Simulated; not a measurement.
**ZnNi: biaxial against axial strain**

This session takes ZnNi and sets out to map the energy over biaxial and axial strain.

Computed with an electronic-structure code (DFT PBEsol, scalar-relativistic, plane waves, PAW, unless a step's input says otherwise).

1 further run of the same task is left out (set aside as unsound or not needed). Runs told in other sessions of the task aren't counted.

**1. The starting structure**

Symmetry: Pm-3m, No. 221, cubic system. The conventional cell has a = 2.908 Å, b = 2.908 Å, c = 2.908 Å, α = 90.00°, β = 90.00°, γ = 90.00°. Zn (site symmetry m-3m) has 8 Ni at 2.52 Å in its first shell of neighbours. Ni (site symmetry m-3m) has 8 Zn at 2.52 Å in its first shell of neighbours.

Coordinates:

```
Zn Ni
1.0
     2.90830    0.00000    0.00000
     0.00000    2.90830    0.00000
     0.00000    0.00000    2.90830
Zn Ni
1 1
Direct
  0.50000 0.50000 0.50000
  0.00000 0.00000 0.00000
```

The cell is taken as given, not relaxed at this level.

**2. The reference: the undisturbed cell on the scan's mesh**

input.yaml

```yaml
crystal:
  lattice:
    - [2.9083, 0.0, 0.0]
    - [0.0, 2.9083, 0.0]
    - [0.0, 0.0, 2.9083]
  atoms:
    - { symbol: Zn, position: [0.5, 0.5, 0.5] }
    - { symbol: Ni, position: [0.0, 0.0, 0.0], spin: 0.18 }
basis:
  ecutwfc: 420
kpoints:
  mp_grid: { grid: [16, 16, 16] }
hamiltonian:
  xc: pbesol
scf:
  occupations: { method: gaussian, width: 0.15 }
output:
  forces: true
  stress: true
  eigenvalues: true
  populations: true
  write_density: true
  write_potential: true
  elf: true
  volumetric_format: npy
magnetization:
  spin_polarized: true
```

Started as:

```bash
$ dft run input.yaml --threads 1 --pin off --max-ram 2560MiB --backend cpu --events-out ev --progress --plain --runs-dir out
```

Standard output, cut to the lines that bear on the results:

```text
Warning: RAYON_NUM_THREADS=1 ignored (pool sized by the plan → 1); use --threads N
[...]
Pseudopotentials: kind: paw
Pseudopotential: Zn, paw, valence charge 12, recommended cutoff 420 eV (normal), Zn.paw
Pseudopotential: Ni, paw, valence charge 18, recommended cutoff 420 eV (normal), Ni.paw
Functional definition: PBEsol
[...]
Crystal: 2 atoms, lattice volume = 24.599 Å³
Basis set: ecut = 420 eV, 461 PW (Γ), exchange–correlation on 40×40×40 points (8 copies of the dense FFT grid, shifted against one another)
Bands: 20, of which v1, the nominal top of the filled ones, is band 15 counted from 1 (14 counted from 0)
Symmetry: 48 space group operations
Space group: Pm-3m (ITA 221), of the structure as read, at distance tolerance 2.9e-5 Å
Magnetic group: BNS 221.92 (UNI 1594), of the structure as read, at distance tolerance 2.9e-5 Å
k-points: 165 of 4096
[...]
WARN: the starting moments were not kept: the SCF closed with an absolute magnetisation of 3.3e-7 μB, where they sum to 0.18 μB in size (1 site). That is at most 0.1 of that sum. Measured as dr2_m measures the in/out step, that magnetisation stands 1.6e-13 eV from none, at or under the [...]
Free energy (F): -9086.346874 eV
[...]
E sigma→0 (E₀):  -9086.339263 eV
Entropy (-TS):   -0.015221 eV (-7.611 meV/atom)
Fermi energy:    14.505403 eV
[...]
--- Forces (eV/Å), atoms counted from 1 ---
  atom   1  Zn     0.00000000    -0.00000000     0.00000000
  atom   2  Ni    -0.00000000     0.00000000     0.00000000
[...]
--- Stress (GPa, compression-positive) ---
      -10.099169      -0.000000       0.000000
        0.000000     -10.099169       0.000000
       -0.000000       0.000000     -10.099169
  P = ⅓ Tr σ = -10.0992 GPa (-100.992 kbar)
--- Band table (eV; the first three rows and the last of 330) ---
  k-point 0 ↑: bands = ["-88.0546", "-48.6042", "-48.6042", "-48.6042", "4.5345", "7.0546", "7.0546", "7.8090", "7.8090", "7.8090", "12.4030", "12.4030", "13.6213", "13.6213", "13.6213", "21.5574", "21.5574", "21.5574", "26.9386", "26.9386"]
[...]
--- Löwdin populations: 2 sites ---
  site symbol       q [e]    m [muB]
     0     Zn     11.1829    -0.0000
     1     Ni     18.1382     0.0000
  spilling = 0.022627 (of n_electrons = 30.000000)
```

Run time: 15 s. Hardware: 1 thread of Arm Neoverse V2, shared host; peak memory 0.42 GiB.

Per atom:

```
atom  Löwdin electrons
 Zn1             11.18
 Ni2             18.14
```

The Löwdin counts miss 0.68 of the 30 electrons, which the atomic orbitals do not span, so they are no charges.

Density in a lattice plane of the grid's cell (edges 2.91 and 2.91 Å, at 0.000 of the third edge), which holds Ni.

Ten even steps from ' ' (0.17 e/Å³) to '@' (60.78 e/Å³):
```
##**==::..                              ..::==**
====--..                                  ..--==
::....                                      ....
                                                
                                                
                                                
                                                
                                                
                                                
                                                
                                                
                                                
                                                
                                                
                                                
                                                
::....                                      ....
====--..                                  ..--==
##**==::..                              ..::==**
@@%%++--..                              ..--++%%
```
Columns run along the first of these edges and rows up along the second, over one cell in 24 and 20 even steps from the bottom left corner. Atoms in the plane (fractional): Ni at (0.00, 0.00).

ELF in the same plane.

Ten even steps from ' ' (0.15) to '@' (0.73):
```
%%##**++--::..      ....::....      ..::--++**##
****++==::..        ..::::::..        ..::==++**
====--::::..        ..::::::..        ..::::--==
::::::....        ....::::::....        ....::::
......          ....::::::::::....          ....
              ....::::::::::::::....            
            ....::::::::::::::::::....          
      ......::::::::::::::::::::::::::......    
......::::::::::::::::::::::::::::::::::::::....
::::::::::::::::::::::::::::::::::::::::::::::::
......::::::::::::::::::::::::::::::::::::::....
      ......::::::::::::::::::::::::::......    
            ....::::::::::::::::::....          
              ....::::::::::::::....            
......          ....::::::::::....          ....
::::::....        ....::::::....        ....::::
====--::::..        ..::::::..        ..::::--==
****++==::..        ..::::::..        ..::==++**
%%##**++--::..      ....::....      ..::--++**##
@@%%##++--::..      ....::....      ..::--++##%%
```
Columns run along the first of these edges and rows up along the second, over one cell in 24 and 20 even steps from the bottom left corner. Atoms in the plane (fractional): Ni at (0.00, 0.00).

Both are smooth fields of the valence electrons: close to the nuclei they are not physical.

Reference values: F = -9086.3469 eV; pressure -10.10 GPa; largest force 0.000 eV/Å; gap on the mesh none (metal).

**3. The scan: biaxial against axial strain**

The cell is strained by p along both x and y and by q along z, with fractional coordinates fixed.

**4. At p = -0.050, q = -0.050**

Changes to input.yaml since step 2:

```diff
@@ -2,5 +2,5 @@
   lattice:
-    - [2.9083, 0.0, 0.0]
-    - [0.0, 2.9083, 0.0]
-    - [0.0, 0.0, 2.9083]
+    - [2.762885, 0.0, 0.0]
+    - [0.0, 2.762885, 0.0]
+    - [0.0, 0.0, 2.762885]
   atoms:
@@ -21,6 +21,2 @@
   populations: true
-  write_density: true
-  write_potential: true
-  elf: true
-  volumetric_format: npy
 magnetization:
```

Started as:

```bash
$ dft run input.yaml --threads 1 --pin off --max-ram 2560MiB --backend cpu --events-out ev --progress --plain --runs-dir out
```

Standard output, cut to the lines that bear on the results:

```text
Warning: RAYON_NUM_THREADS=1 ignored (pool sized by the plan → 1); use --threads N
[...]
[... 4 set-up lines as earlier in the session ...]
[...]
Crystal: 2 atoms, lattice volume = 21.091 Å³
Basis set: ecut = 420 eV, 437 PW (Γ), exchange–correlation on 40×40×40 points (8 copies of the dense FFT grid, shifted against one another)
[...]
WARN: the starting moments were not kept: the SCF closed with an absolute magnetisation of 1.7e-6 μB, where they sum to 0.18 μB in size (1 site). That is at most 0.1 of that sum. Measured as dr2_m measures the in/out step, that magnetisation stands 6.9e-12 eV from none, at or under the [...]
--- Stress (GPa, compression-positive) ---
       17.798964       0.000000       0.000000
       -0.000000      17.798964       0.000000
        0.000000       0.000000      17.798964
  P = ⅓ Tr σ = 17.7990 GPa (177.990 kbar)
--- Band table (eV; the first three rows and the last of 330) ---
  k-point 0 ↑: bands = ["-85.1808", "-45.7300", "-45.7300", "-45.7300", "6.4512", "9.5602", "9.5602", "10.6362", "10.6362", "10.6362", "15.1316", "15.1316", "16.6098", "16.6098", "16.6098", "25.3851", "25.3851", "25.3851", "31.2585", "31.2585"]
[...]
--- Löwdin populations: 2 sites ---
  site symbol       q [e]    m [muB]
     0     Zn     11.1524     0.0000
     1     Ni     18.1718    -0.0000
  spilling = 0.022526 (of n_electrons = 30.000000)
```

Wall time 12 s (1 thread of Arm Neoverse V2, shared host); peak memory 0.41 GiB.

Per atom:

```
atom  Löwdin electrons
 Zn1             11.15
 Ni2             18.17
```

The Löwdin counts miss 0.68 of the 30 electrons, which the atomic orbitals do not span, so they are no charges.

**5. p = -0.050, q = 0.000**

Changes to input.yaml since step 4:

```diff
@@ -4,3 +4,3 @@
     - [0.0, 2.762885, 0.0]
-    - [0.0, 0.0, 2.762885]
+    - [0.0, 0.0, 2.9083]
   atoms:
```

Started as:

```bash
$ dft run input.yaml --threads 1 --pin off --max-ram 2560MiB --backend cpu --events-out ev --progress --plain --runs-dir out
```

Standard output, cut to the lines that bear on the results:

```text
[...]
WARN: the starting moments were not kept: the SCF closed with an absolute magnetisation of 1.5e-7 μB, where they sum to 0.18 μB in size (1 site). That is at most 0.1 of that sum. Measured as dr2_m measures the in/out step, that magnetisation stands 4.0e-14 eV from none, at or under the [...]
SCF converged after 12 iterations
Magnetization: 0.0000 μB (15.0000 up, 15.0000 down)
Absolute magnetization: 0.0000 μB (∫|ρ↑−ρ↓|, with the PAW one-centre terms)
Spin contamination: 0.0000 ħ² per cell (⟨S²⟩ above its minimum at these occupations)
[...]
        5.494034       0.000000       0.000000
        0.000000       5.494034       0.000000
        0.000000       0.000000       7.374465
  P = ⅓ Tr σ = 6.1208 GPa (61.208 kbar)
--- Band table (eV; the first three rows and the last of 810) ---
  k-point 0 ↑: bands = ["-86.1935", "-46.7480", "-46.7480", "-46.7288", "5.7706", "8.6753", "8.7047", "9.6287", "9.6287", "9.7063", "14.0948", "14.2243", "15.5428", "15.5428", "15.6025", "22.7657", "24.7191", "24.7191", "29.0064", "30.2475"]
[...]
--- Löwdin populations: 2 sites ---
  site symbol       q [e]    m [muB]
     0     Zn     11.1642     0.0000
     1     Ni     18.1581     0.0000
  spilling = 0.022591 (of n_electrons = 30.000000)
```

Run time: 30 s. Hardware: 1 thread of Arm Neoverse V2, shared host; peak memory 0.55 GiB.

**6. p = -0.050, q = 0.050**

Changes to input.yaml since step 5:

```diff
@@ -4,3 +4,3 @@
     - [0.0, 2.762885, 0.0]
-    - [0.0, 0.0, 2.9083]
+    - [0.0, 0.0, 3.053715]
   atoms:
@@ -21,2 +21,6 @@
   populations: true
+  write_density: true
+  write_potential: true
+  elf: true
+  volumetric_format: npy
 magnetization:
```

Started as:

```bash
$ dft run input.yaml --threads 1 --pin off --max-ram 2560MiB --backend cpu --events-out ev --progress --plain --runs-dir out
```

Standard output, cut to the lines that bear on the results:

```text
[...]
the search or the solves at the SCF's close seem to have found levels that the self-consistency loop had missed (the run counts 4). By its estimate they hold under 1e-12 electrons; where the run keeps them, the occupations were computed again with them
WARN: the starting moments were not kept: the SCF closed with an absolute magnetisation of 3.4e-6 μB, where they sum to 0.18 μB in size (1 site). That is at most 0.1 of that sum. Measured as dr2_m measures the in/out step, that magnetisation stands 1.6e-11 eV from none, at or under the [...]
       -3.431173       0.000000       0.000000
        0.000000      -3.431173       0.000000
        0.000000       0.000000      -1.187023
  P = ⅓ Tr σ = -2.6831 GPa (-26.831 kbar)
--- Band table (eV; the first three rows and the last of 810) ---
  k-point 0 ↑: bands = ["-87.1076", "-47.6566", "-47.6566", "-47.6488", "5.1579", "7.8505", "7.9055", "8.7178", "8.7178", "8.8424", "13.1772", "13.3583", "14.5855", "14.5855", "14.7104", "20.5058", "24.1218", "24.1218", "26.6672", "29.3430"]
[...]
--- Löwdin populations: 2 sites ---
  site symbol       q [e]    m [muB]
     0     Zn     11.1788    -0.0000
     1     Ni     18.1458     0.0000
  spilling = 0.022516 (of n_electrons = 30.000000)
```

It took 34 s on 1 thread of Arm Neoverse V2, shared host; peak memory 0.56 GiB.

Per atom:

```
atom  Löwdin electrons
 Zn1             11.18
 Ni2             18.15
```

The Löwdin counts miss 0.68 of the 30 electrons, which the atomic orbitals do not span, so they are no charges.

Density in a lattice plane of the grid's cell (edges 2.76 and 3.05 Å, at 0.000 of the third edge), which holds Ni.

Ten even steps from '0' (0.18 e/Å³) to '9' (60.72 e/Å³):
```
7642100000000000001246
4321000000000000000123
1110000000000000000011
0000000000000000000000
0000000000000000000000
0000000000000000000000
0000000000000000000000
0000000000000000000000
0000000000000000000000
0000000000000000000000
0000000000000000000000
0000000000000000000000
0000000000000000000000
0000000000000000000000
0000000000000000000000
0000000000000000000000
1110000000000000000011
4321000000000000000123
7642100000000000001246
9852100000000000001258
```
Columns run along the first of these edges and rows up along the second, over one cell in 22 and 20 even steps from the bottom left corner. Atoms in the plane (fractional): Ni at (0.00, 0.00).

ELF in the same plane.

Ten even steps from ' ' (0.17) to '@' (0.73):
```
%%##**==--..        ..::..        ..--==**##
**++==--::..      ....::....      ..::--==++
==----::..        ..::::::..        ..::----
::::....        ....::::::....        ....::
                ..::::::::::..              
            ....::::::::::::::....          
          ....::::::::::::::::::....        
      ......::::::::::::::::::::::......    
..........::::::::::::::::::::::::::........
........::::::::::::::::::::::::::::::......
..........::::::::::::::::::::::::::........
      ......::::::::::::::::::::::......    
          ....::::::::::::::::::....        
            ....::::::::::::::....          
                ..::::::::::..              
::::....        ....::::::....        ....::
==----::..        ..::::::..        ..::----
**++==--::..      ....::....      ..::--==++
%%##**==--..        ..::..        ..--==**##
@@%%##++--..        ..::..        ..--++##%%
```
Columns run along the first of these edges and rows up along the second, over one cell in 22 and 20 even steps from the bottom left corner. Atoms in the plane (fractional): Ni at (0.00, 0.00).

Both are smooth fields of the valence electrons: close to the nuclei they are not physical.

**7. At p = 0.000, q = -0.050**

Changes to input.yaml since step 6:

```diff
@@ -2,5 +2,5 @@
   lattice:
-    - [2.762885, 0.0, 0.0]
-    - [0.0, 2.762885, 0.0]
-    - [0.0, 0.0, 3.053715]
+    - [2.9083, 0.0, 0.0]
+    - [0.0, 2.9083, 0.0]
+    - [0.0, 0.0, 2.762885]
   atoms:
@@ -21,6 +21,2 @@
   populations: true
-  write_density: true
-  write_potential: true
-  elf: true
-  volumetric_format: npy
 magnetization:
```

Started as:

```bash
$ dft run input.yaml --threads 1 --pin off --max-ram 2560MiB --backend cpu --events-out ev --progress --plain --runs-dir out
```

Standard output, cut to the lines that bear on the results:

```text
Warning: RAYON_NUM_THREADS=1 ignored (pool sized by the plan → 1); use --threads N
[...]
[... 4 set-up lines as earlier in the session ...]
[...]
Crystal: 2 atoms, lattice volume = 23.369 Å³
Basis set: ecut = 420 eV, 461 PW (Γ), exchange–correlation on 40×40×40 points (8 copies of the dense FFT grid, shifted against one another)
[...]
WARN: the starting moments were not kept: the SCF closed with an absolute magnetisation of 4.7e-7 μB, where they sum to 0.18 μB in size (1 site). That is at most 0.1 of that sum. Measured as dr2_m measures the in/out step, that magnetisation stands 2.9e-13 eV from none, at or under the [...]
--- Stress (GPa, compression-positive) ---
       -2.885112       0.000000       0.000000
        0.000000      -2.885112       0.000000
        0.000000       0.000000      -3.229111
  P = ⅓ Tr σ = -2.9998 GPa (-29.998 kbar)
--- Band table (eV; the first three rows and the last of 810) ---
  k-point 0 ↑: bands = ["-87.1459", "-47.7098", "-47.6867", "-47.6867", "5.1324", "7.8307", "7.8742", "8.6579", "8.7357", "8.7357", "13.1852", "13.3250", "14.5282", "14.5922", "14.5922", "22.1413", "22.1413", "24.0960", "27.8427", "28.3593"]
[...]
--- Löwdin populations: 2 sites ---
  site symbol       q [e]    m [muB]
     0     Zn     11.1736    -0.0000
     1     Ni     18.1487     0.0000
  spilling = 0.022589 (of n_electrons = 30.000000)
```

Wall time 31 s (1 thread of Arm Neoverse V2, shared host); peak memory 0.56 GiB.

**8. At p = 0.000, q = 0.050**

Changes to input.yaml since step 7:

```diff
@@ -4,3 +4,3 @@
     - [0.0, 2.9083, 0.0]
-    - [0.0, 0.0, 2.762885]
+    - [0.0, 0.0, 3.053715]
   atoms:
```

Started as:

```bash
$ dft run input.yaml --threads 1 --pin off --max-ram 2560MiB --backend cpu --events-out ev --progress --plain --runs-dir out
```

Standard output, cut to the lines that bear on the results:

```text
[...]
WARN: the starting moments were not kept: the SCF closed with an absolute magnetisation of 8.1e-7 μB, where they sum to 0.18 μB in size (1 site). That is at most 0.1 of that sum. Measured as dr2_m measures the in/out step, that magnetisation stands 1.5e-12 eV from none, at or under the [...]
SCF converged after 13 iterations
Magnetization: -0.0000 μB (15.0000 up, 15.0000 down)
Absolute magnetization: 0.0000 μB (∫|ρ↑−ρ↓|, with the PAW one-centre terms)
Spin contamination: 0.0000 ħ² per cell (⟨S²⟩ above its minimum at these occupations)
[...]
      -15.741371       0.000000       0.000000
        0.000000     -15.741371       0.000000
        0.000000       0.000000     -14.379703
  P = ⅓ Tr σ = -15.2875 GPa (-152.875 kbar)
--- Band table (eV; the first three rows and the last of 810) ---
  k-point 0 ↑: bands = ["-88.8772", "-49.4338", "-49.4338", "-49.4130", "3.9960", "6.2913", "6.3250", "6.9694", "6.9694", "7.0202", "11.5716", "11.6630", "12.7547", "12.7547", "12.8058", "19.3692", "21.0331", "21.0331", "24.9057", "26.1251"]
[...]
--- Löwdin populations: 2 sites ---
  site symbol       q [e]    m [muB]
     0     Zn     11.1954     0.0000
     1     Ni     18.1281    -0.0000
  spilling = 0.022548 (of n_electrons = 30.000000)
```

Wall time 37 s (1 thread of Arm Neoverse V2, shared host); peak memory 0.58 GiB.

**9. At p = 0.050, q = -0.050**

Changes to input.yaml since step 8:

```diff
@@ -2,5 +2,5 @@
   lattice:
-    - [2.9083, 0.0, 0.0]
-    - [0.0, 2.9083, 0.0]
-    - [0.0, 0.0, 3.053715]
+    - [3.053715, 0.0, 0.0]
+    - [0.0, 3.053715, 0.0]
+    - [0.0, 0.0, 2.762885]
   atoms:
```

Started as:

```bash
$ dft run input.yaml --threads 1 --pin off --max-ram 2560MiB --backend cpu --events-out ev --progress --plain --runs-dir out
```

Standard output, cut to the lines that bear on the results:

```text
Warning: RAYON_NUM_THREADS=1 ignored (pool sized by the plan → 1); use --threads N
[...]
[... 4 set-up lines as earlier in the session ...]
[...]
Crystal: 2 atoms, lattice volume = 25.764 Å³
Basis set: ecut = 420 eV, 497 PW (Γ), exchange–correlation on 48×48×40 points (8 copies of the dense FFT grid, shifted against one another)
[...]
WARN: the starting moments were not kept: the SCF closed with an absolute magnetisation of 8.9e-7 μB, where they sum to 0.18 μB in size (1 site). That is at most 0.1 of that sum. Measured as dr2_m measures the in/out step, that magnetisation stands 5.2e-13 eV from none, at or under the [...]
--- Stress (GPa, compression-positive) ---
      -15.582456       0.000000       0.000000
        0.000000     -15.582456       0.000000
        0.000000       0.000000     -13.399861
  P = ⅓ Tr σ = -14.8549 GPa (-148.549 kbar)
--- Band table (eV; the first three rows and the last of 810) ---
  k-point 0 ↑: bands = ["-88.8214", "-49.3734", "-49.3680", "-49.3680", "4.0166", "6.2672", "6.3655", "6.9332", "7.0593", "7.0593", "11.5401", "11.7493", "12.7419", "12.8888", "12.8888", "19.3911", "19.3911", "23.0109", "24.9157", "24.9921"]
[...]
--- Löwdin populations: 2 sites ---
  site symbol       q [e]    m [muB]
     0     Zn     11.1969    -0.0000
     1     Ni     18.1331     0.0000
  spilling = 0.022334 (of n_electrons = 30.000000)
```

Run time: 36 s. Hardware: 1 thread of Arm Neoverse V2, shared host; peak memory 0.58 GiB.

**10. At p = 0.050, q = 0.000**

Changes to input.yaml since step 9:

```diff
@@ -4,3 +4,3 @@
     - [0.0, 3.053715, 0.0]
-    - [0.0, 0.0, 2.762885]
+    - [0.0, 0.0, 2.9083]
   atoms:
```

Started as:

```bash
$ dft run input.yaml --threads 1 --pin off --max-ram 2560MiB --backend cpu --events-out ev --progress --plain --runs-dir out
```

Standard output, cut to the lines that bear on the results:

```text
Warning: RAYON_NUM_THREADS=1 ignored (pool sized by the plan → 1); use --threads N
[...]
[... 4 set-up lines as earlier in the session ...]
[...]
Crystal: 2 atoms, lattice volume = 27.120 Å³
Basis set: ecut = 420 eV, 513 PW (Γ), exchange–correlation on 48×48×40 points (8 copies of the dense FFT grid, shifted against one another)
[...]
WARN: the starting moments were not kept: the SCF closed with an absolute magnetisation of 7.0e-7 μB, where they sum to 0.18 μB in size (1 site). That is at most 0.1 of that sum. Measured as dr2_m measures the in/out step, that magnetisation stands 8.1e-13 eV from none, at or under the [...]
--- Stress (GPa, compression-positive) ---
      -18.947817       0.000000       0.000000
        0.000000     -18.947817       0.000000
        0.000000       0.000000     -19.518777
  P = ⅓ Tr σ = -19.1381 GPa (-191.381 kbar)
--- Band table (eV; the first three rows and the last of 810) ---
  k-point 0 ↑: bands = ["-89.6527", "-50.2196", "-50.1954", "-50.1954", "3.4894", "5.5683", "5.6109", "6.1602", "6.2111", "6.2111", "10.8321", "10.9341", "11.9290", "11.9828", "11.9828", "18.8759", "18.8759", "20.5401", "24.1074", "24.1942"]
[...]
--- Löwdin populations: 2 sites ---
  site symbol       q [e]    m [muB]
     0     Zn     11.2064     0.0000
     1     Ni     18.1210    -0.0000
  spilling = 0.022420 (of n_electrons = 30.000000)
```

Wall time 40 s (1 thread of Arm Neoverse V2, shared host); peak memory 0.59 GiB.

(Part 1 of 3 ends here.)
